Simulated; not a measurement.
**ClH8NSi3: a spread of methods and bases**

Aim: run ClH8NSi3 under a spread of inputs, and see what each costs and gives.

Computed with an electronic-structure code, Gaussian basis. Level: the settings change from run to run.

### Step 1. The geometry

An earlier PBE0-D4 in a triple-zeta def2 set relaxation fixed the geometry.

SMILES `[SiH3]N([SiH3])[SiH2]Cl`, 13 atoms, charge 0, spin multiplicity 1.

Atoms are counted from 1 here; the program's logs count them from 0.

Bond lengths: Si1–N2 1.743 Å, Si1–H6 1.485 Å, Si1–H7 1.485 Å, Si1–H8 1.486 Å, N2–Si3 1.743 Å, N2–Si4 1.716 Å, Si3–H9 1.486 Å, Si3–H10 1.485 Å, Si3–H11 1.486 Å, Si4–Cl5 2.058 Å, Si4–H12 1.481 Å, Si4–H13 1.478 Å. Angles: N2–Si1–H6 107.5°, N2–Si1–H7 111.3°, N2–Si1–H8 110.2°, H6–Si1–H7 109.6°, H6–Si1–H8 109.9°, H7–Si1–H8 108.4°, Si1–N2–Si3 119.3°, Si1–N2–Si4 120.7°, Si3–N2–Si4 119.8°, N2–Si3–H9 111.3°, N2–Si3–H10 110.7°, N2–Si3–H11 107.2°, H9–Si3–H10 108.6°, H9–Si3–H11 109.2°, H10–Si3–H11 109.8°, N2–Si4–Cl5 111.7°, N2–Si4–H12 108.2°, N2–Si4–H13 111.3° and more.

### Step 2. wB97M-V/6-31++G**

File in.yaml:

```yaml
crystal:
  periodic: [false, false, false]
  atoms:
    - {symbol: Si, position_ang: [-1.523001, -0.702796, 0.456488]}
    - {symbol: N, position_ang: [-0.003797, -0.043315, -0.086755]}
    - {symbol: Si, position_ang: [1.458318, -0.961346, 0.152682]}
    - {symbol: Si, position_ang: [0.082854, 1.546166, -0.726638]}
    - {symbol: Cl, position_ang: [-0.141117, 2.970224, 0.742817]}
    - {symbol: H, position_ang: [-2.591432, 0.244466, 0.047621]}
    - {symbol: H, position_ang: [-1.543160, -0.868656, 1.932210]}
    - {symbol: H, position_ang: [-1.758097, -2.029987, -0.169011]}
    - {symbol: H, position_ang: [2.026375, -1.419499, -1.141554]}
    - {symbol: H, position_ang: [2.479895, -0.145645, 0.857433]}
    - {symbol: H, position_ang: [1.102952, -2.146480, 0.976509]}
    - {symbol: H, position_ang: [1.427354, 1.732393, -1.320326]}
    - {symbol: H, position_ang: [-0.996746, 1.789674, -1.706776]}
basis:
  gaussian: {orbitals: "6-31++G**"}
hamiltonian: {xc: {name: wB97M-V}}
```

The run is started by

```bash
> dft run in.yaml --threads 4 --pin off --events-out ev --progress --plain --max-ram 10444MiB
```

The log of the run, cut to the lines that bear on the results:

```text
Functional definition: wB97M-V
  name "wB97M-V"
  cite "Mardirossian & Head-Gordon, J. Chem. Phys. 144, 214110 (2016) doi:10.1063/1.4952647"
  cite "Becke, J. Chem. Phys. 107, 8554 (1997) doi:10.1063/1.475007"
  cite "Vydrov & Van Voorhis, J. Chem. Phys. 133, 244103 (2010) doi:10.1063/1.3521275"
  # Of w^i u^j: cxij and so on, Table III.
[...]
  gx(w, u) = 1 - cx + cx01*u + cx10*w
  gss(w, u) = css00 + css04*u^4 + css10*w + css20*w^2 + css43*w^4*u^3
  gos(w, u) = cos00 + cos10*w + (cos20 + cos21*u)*w^2 + (cos60 + cos61*u)*w^6
[...]
      + integral(e_c_pw_mod_opposite_spin*gos(b97_w_opposite, b97_u_opposite)) + vv10(b, c)
1653 factors; their error is unknown
426 factors; integrals over basis functions are off by at most 1.8e-5 eV
[...]
mean field -37773.99869512 eV, -1388.1688479098 hartree, gradient 2.0e-5 eV, S^2 0.000000; 0 other end points of the search recorded, 0 dependent functions left out
reference -37773.99882373 eV, -1388.1688526362 hartree; 37, 37 occupied and 122, 122 virtual orbitals, 1653 factors
Total energy: -37773.99882373 eV, -1388.1688526362 hartree
```

It took 4.3 s on 4 threads of Intel Xeon Platinum 8488C, shared host; peak memory 0.61 GiB.

### Step 3. LC-wPBE/cc-pVTZ

Options: finite nuclei, a point charge of 2.00 e beside it, the search for lower states set to off.

in.yaml, as its differences from that of step 2:

```diff
@@ -17,3 +17,4 @@
 basis:
-  gaussian: {orbitals: "6-31++G**"}
-hamiltonian: {xc: {name: wB97M-V}}
+  gaussian: {orbitals: cc-pVTZ, nuclear_model: gaussian, point_charges: [{charge: 2.00, position_ang: [7.112, 0.655, 0.613]}]}
+hamiltonian: {xc: {name: LC-wPBE}}
+scf: {lower_state_search: off}
```

Launched as before.

The log of the run, cut to the lines that bear on the results:

```text
Functional definition: LC-wPBE
  name "LC-wPBE"
  cite "Vydrov & Scuseria, J. Chem. Phys. 125, 234109 (2006) doi:10.1063/1.2409292"
  cite "Heyd & Scuseria, J. Chem. Phys. 120, 7274 (2004) doi:10.1063/1.1668634"
  cite "Ernzerhof & Perdew, J. Chem. Phys. 109, 3313 (1998) doi:10.1063/1.476928"
  cite "Perdew, Burke & Ernzerhof, Phys. Rev. Lett. 77, 3865 (1996) doi:10.1103/PhysRevLett.77.3865"
  parent pbe
[...]
1753 factors; their error is unknown
571 factors; integrals over basis functions are off by at most 2.7e-5 eV
[...]
mean field -37769.41327856 eV, -1388.0003369591 hartree, gradient 6.4e-6 eV, S^2 0.000000; 0 other end points of the search recorded, 0 dependent functions left out
reference -37769.41327857 eV, -1388.0003369595 hartree; 37, 37 occupied and 241, 241 virtual orbitals, 1753 factors
Total energy: -37769.41327857 eV, -1388.0003369595 hartree
Checks for a lower state left out: stability, starts, cluster_reference, orbital_swaps, neighbouring_geometries, increment
```

Run time: 1.7 s. Hardware: 4 threads of Intel Xeon Platinum 8488C, shared host; peak memory 0.65 GiB.

### Step 4. PBE-QIDH/def2-SVPD

Set apart from the defaults: a grid of angular degree 11, the search for lower states set to off.

in.yaml, as its differences from that of step 3:

```diff
@@ -17,4 +17,4 @@
 basis:
-  gaussian: {orbitals: cc-pVTZ, nuclear_model: gaussian, point_charges: [{charge: 2.00, position_ang: [7.112, 0.655, 0.613]}]}
-hamiltonian: {xc: {name: LC-wPBE}}
+  gaussian: {orbitals: def2-SVPD, final_grid: {core_spheres: 5, valence_spheres: 4, degree: 11}}
+hamiltonian: {xc: {name: PBE-QIDH}}
 scf: {lower_state_search: off}
```

Same command.

The log of the run, cut to the lines that bear on the results:

```text
Functional definition: PBE-QIDH
  name "PBE-QIDH"
  cite "Brémond, Sancho-García, Pérez-Jiménez & Adamo, J. Chem. Phys. 141, 031101 (2014) doi:10.1063/1.4890314"
  cite "Perdew, Burke & Ernzerhof, Phys. Rev. Lett. 77, 3865 (1996) doi:10.1103/PhysRevLett.77.3865"
[...]
1761 factors; integrals over basis functions are off by at most 8.3e-4 eV
[...]
mean field -37733.49656283 eV, -1386.6804220013 hartree, gradient 5.1e-6 eV, S^2 0.000000; 0 other end points of the search recorded, 0 dependent functions left out
21 core orbitals not correlated: weight in the atoms' cores, before any rotation towards them, 1.000 or more for the frozen orbitals, at most 0.000 for the correlated occupied ones
reference -37733.49657484 eV, -1386.6804224429 hartree; 16, 16 occupied and 146, 146 virtual orbitals, 1761 factors
second order -19.88010807 eV of doubles, -0.00000000 eV of singles
Total energy: -37740.12327753 eV, -1386.9239492750 hartree
Checks for a lower state left out: stability, starts, cluster_reference, orbital_swaps, neighbouring_geometries, increment
```

Wall time 1.4 s (4 threads of Intel Xeon Platinum 8488C, shared host); peak memory 0.54 GiB.

### Step 5. rPW86-PBE/ANO-RCC-VTZP

This run has multiplicity 3, atoms shaken by 0.15 Å, finite nuclei, the search for lower states set to light.

File in.yaml:

```yaml
crystal:
  periodic: [false, false, false]
  atoms:
    - {symbol: Si, position_ang: [-1.553545, -0.688539, 0.385941]}
    - {symbol: N, position_ang: [-0.240061, -0.172058, -0.264051]}
    - {symbol: Si, position_ang: [1.556081, -0.995772, 0.324392]}
    - {symbol: Si, position_ang: [0.320735, 1.410839, -0.776695]}
    - {symbol: Cl, position_ang: [0.000483, 2.751230, 0.380383]}
    - {symbol: H, position_ang: [-2.702989, 0.136837, 0.013812]}
    - {symbol: H, position_ang: [-1.646883, -0.641312, 2.079286]}
    - {symbol: H, position_ang: [-1.868921, -1.897324, -0.291038]}
    - {symbol: H, position_ang: [1.917799, -1.727150, -1.044162]}
    - {symbol: H, position_ang: [2.497070, -0.358522, 0.958568]}
    - {symbol: H, position_ang: [0.996097, -2.000489, 1.200096]}
    - {symbol: H, position_ang: [1.458852, 1.857430, -1.575022]}
    - {symbol: H, position_ang: [-0.946335, 1.933571, -1.949426]}
basis:
  gaussian: {orbitals: ANO-RCC-VTZP, nuclear_model: gaussian}
magnetization: {spin_polarized: true, initial_magnetization: 2}
hamiltonian: {xc: {name: rPW86-PBE}}
scf: {lower_state_search: light}
output: {forces: true}
```

The command is unchanged.

The log of the run, cut to the lines that bear on the results:

```text
Functional definition: rPW86-PBE
  name "rPW86-PBE"
  cite "Murray, Lee & Langreth, J. Chem. Theory Comput. 5, 2754 (2009) doi:10.1021/ct900365q"
  cite "Perdew, Burke & Ernzerhof, Phys. Rev. Lett. 77, 3865 (1996) doi:10.1103/PhysRevLett.77.3865"
  parent pbe
[...]
2061 factors; their error is unknown
[...]
mean field -37900.89170239 eV, -1392.8320799158 hartree, gradient 1.2e-5 eV, S^2 2.007401; 6 other end points of the search recorded, 0 dependent functions left out
[...]
reference -37900.89190584 eV, -1392.8320873923 hartree; 38, 36 occupied and 240, 242 virtual orbitals, 2061 factors
Total energy: -37900.89190584 eV, -1392.8320873923 hartree
Relativity: scalar
Atom 0 at    -1.553545    -0.688539     0.385941 Å, force    -6.662434    -1.070535     4.329986 eV/Å
Atom 1 at    -0.240061    -0.172058    -0.264051 Å, force     5.882238     2.396193    -2.350208 eV/Å
[...]
Atom 3 at     0.320735     1.410839    -0.776695 Å, force     1.129809    -5.540897    -5.554950 eV/Å
Atom 4 at     0.000483     2.751230     0.380383 Å, force    -1.751831     6.507279     5.926918 eV/Å
Atom 5 at    -2.702989     0.136837     0.013812 Å, force    -0.503654     0.511930     0.038447 eV/Å
Atom 6 at    -1.646883    -0.641312     2.079286 Å, force     0.451669    -0.381486    -1.945659 eV/Å
Atom 7 at    -1.868921    -1.897324    -0.291038 Å, force    -0.267779    -1.746548     0.001370 eV/Å
Atom 8 at     1.917799    -1.727150    -1.044162 Å, force    -0.004702     0.696118     1.264911 eV/Å
Atom 9 at     2.497070    -0.358522     0.958568 Å, force     3.896391     2.064264     2.372763 eV/Å
Atom 10 at     0.996097    -2.000489     1.200096 Å, force    -0.612789    -0.496495     0.549976 eV/Å
Atom 11 at     1.458852     1.857430    -1.575022 Å, force     0.354944    -0.154002    -0.773862 eV/Å
Atom 12 at    -0.946335     1.933571    -1.949426 Å, force     0.979758    -1.003510     0.791586 eV/Å
Dipole moment:    -0.058601     0.124727     0.043823 e Å
```

Wall time 39 s (4 threads of Intel Xeon Platinum 8488C, shared host); peak memory 1.3 GiB.

Largest force 8.975 eV/Å, dipole 0.69 D, ⟨S²⟩ 2.007.

### Step 6. r2SCANh/cc-pVDZ

Options: unrestricted orbitals, atoms shaken by 0.08 Å, density fitting with def2-universal-jkfit, a grid of angular degree 47.

File in.yaml:

```yaml
crystal:
  periodic: [false, false, false]
  atoms:
    - {symbol: Si, position_ang: [-1.657773, -0.772119, 0.359193]}
    - {symbol: N, position_ang: [0.047394, -0.176825, -0.191274]}
    - {symbol: Si, position_ang: [1.509580, -0.969963, -0.003666]}
    - {symbol: Si, position_ang: [0.020021, 1.536155, -0.600310]}
    - {symbol: Cl, position_ang: [-0.116455, 3.011040, 0.622286]}
    - {symbol: H, position_ang: [-2.600175, 0.331989, -0.046323]}
    - {symbol: H, position_ang: [-1.448629, -0.830769, 1.863313]}
    - {symbol: H, position_ang: [-1.681341, -2.014697, -0.161790]}
    - {symbol: H, position_ang: [2.017638, -1.414436, -1.160890]}
    - {symbol: H, position_ang: [2.592283, -0.170207, 0.997211]}
    - {symbol: H, position_ang: [1.109733, -2.277355, 1.021412]}
    - {symbol: H, position_ang: [1.530216, 1.682965, -1.298294]}
    - {symbol: H, position_ang: [-0.909839, 2.012617, -1.678933]}
basis:
  gaussian: {orbitals: cc-pVDZ, fitting: {mean_field: def2-universal-jkfit}, final_grid: {core_spheres: 20, valence_spheres: 16, degree: 47}}
magnetization: {spin_polarized: true, initial_magnetization: 0}
hamiltonian: {xc: {name: r2SCANh}}
output: {forces: true}
```

Same command.

The log of the run, cut to the lines that bear on the results:

```text
Functional definition: r2SCANh
  name "r2SCANh"
  cite "Bursch, Neugebauer, Ehlert & Grimme, J. Chem. Phys. 156, 134105 (2022) doi:10.1063/5.0086040"
  cite "Furness, Kaplan, Ning, Perdew & Sun, J. Phys. Chem. Lett. 11, 8208 (2020) doi:10.1021/acs.jpclett.0c02405"
  cite "Furness, Kaplan, Ning, Perdew & Sun, J. Phys. Chem. Lett. 11, 9248 (2020) doi:10.1021/acs.jpclett.0c03077"
  parent r2scan
[...]
733 factors; integrals over basis functions are off by at most 4.1e-1 eV
[...]
mean field -37771.95801780 eV, -1388.0938544013 hartree, gradient 6.9e-5 eV, S^2 0.000000; 0 other end points of the search recorded, 0 dependent functions left out
[...]
reference -37771.95803106 eV, -1388.0938548887 hartree; 37, 37 occupied and 89, 89 virtual orbitals, 733 factors
Total energy: -37771.95803106 eV, -1388.0938548887 hartree
[...]
Atom 3 at     0.020021     1.536155    -0.600310 Å, force     3.205513    -2.445586    -4.757658 eV/Å
Atom 4 at    -0.116455     3.011040     0.622286 Å, force    -0.377772     2.676945     3.244344 eV/Å
Atom 5 at    -2.600175     0.331989    -0.046323 Å, force     0.011070    -0.472949    -0.039580 eV/Å
Atom 6 at    -1.448629    -0.830769     1.863313 Å, force    -0.639846    -0.049418    -0.350160 eV/Å
Atom 7 at    -1.681341    -2.014697    -0.161790 Å, force    -0.800896    -3.132888    -1.448870 eV/Å
Atom 8 at     2.017638    -1.414436    -1.160890 Å, force     1.636384    -1.141400    -3.175510 eV/Å
Atom 9 at     2.592283    -0.170207     0.997211 Å, force    -1.279892    -0.870340    -1.588971 eV/Å
Atom 10 at     1.109733    -2.277355     1.021412 Å, force     0.604028     1.507877    -1.544246 eV/Å
Atom 11 at     1.530216     1.682965    -1.298294 Å, force    -1.719692    -0.130012     0.886140 eV/Å
Atom 12 at    -0.909839     2.012617    -1.678933 Å, force    -0.228770    -0.686507     0.125884 eV/Å
Dipole moment:    -0.472639    -0.214827    -0.088921 e Å
```

Run time: 3.3 s. Hardware: 4 threads of Intel Xeon Platinum 8488C, shared host; peak memory 0.5 GiB.

Largest force 6.905 eV/Å, dipole 2.53 D, ⟨S²⟩ 0.000.

(Part 1 of 2 ends here.)
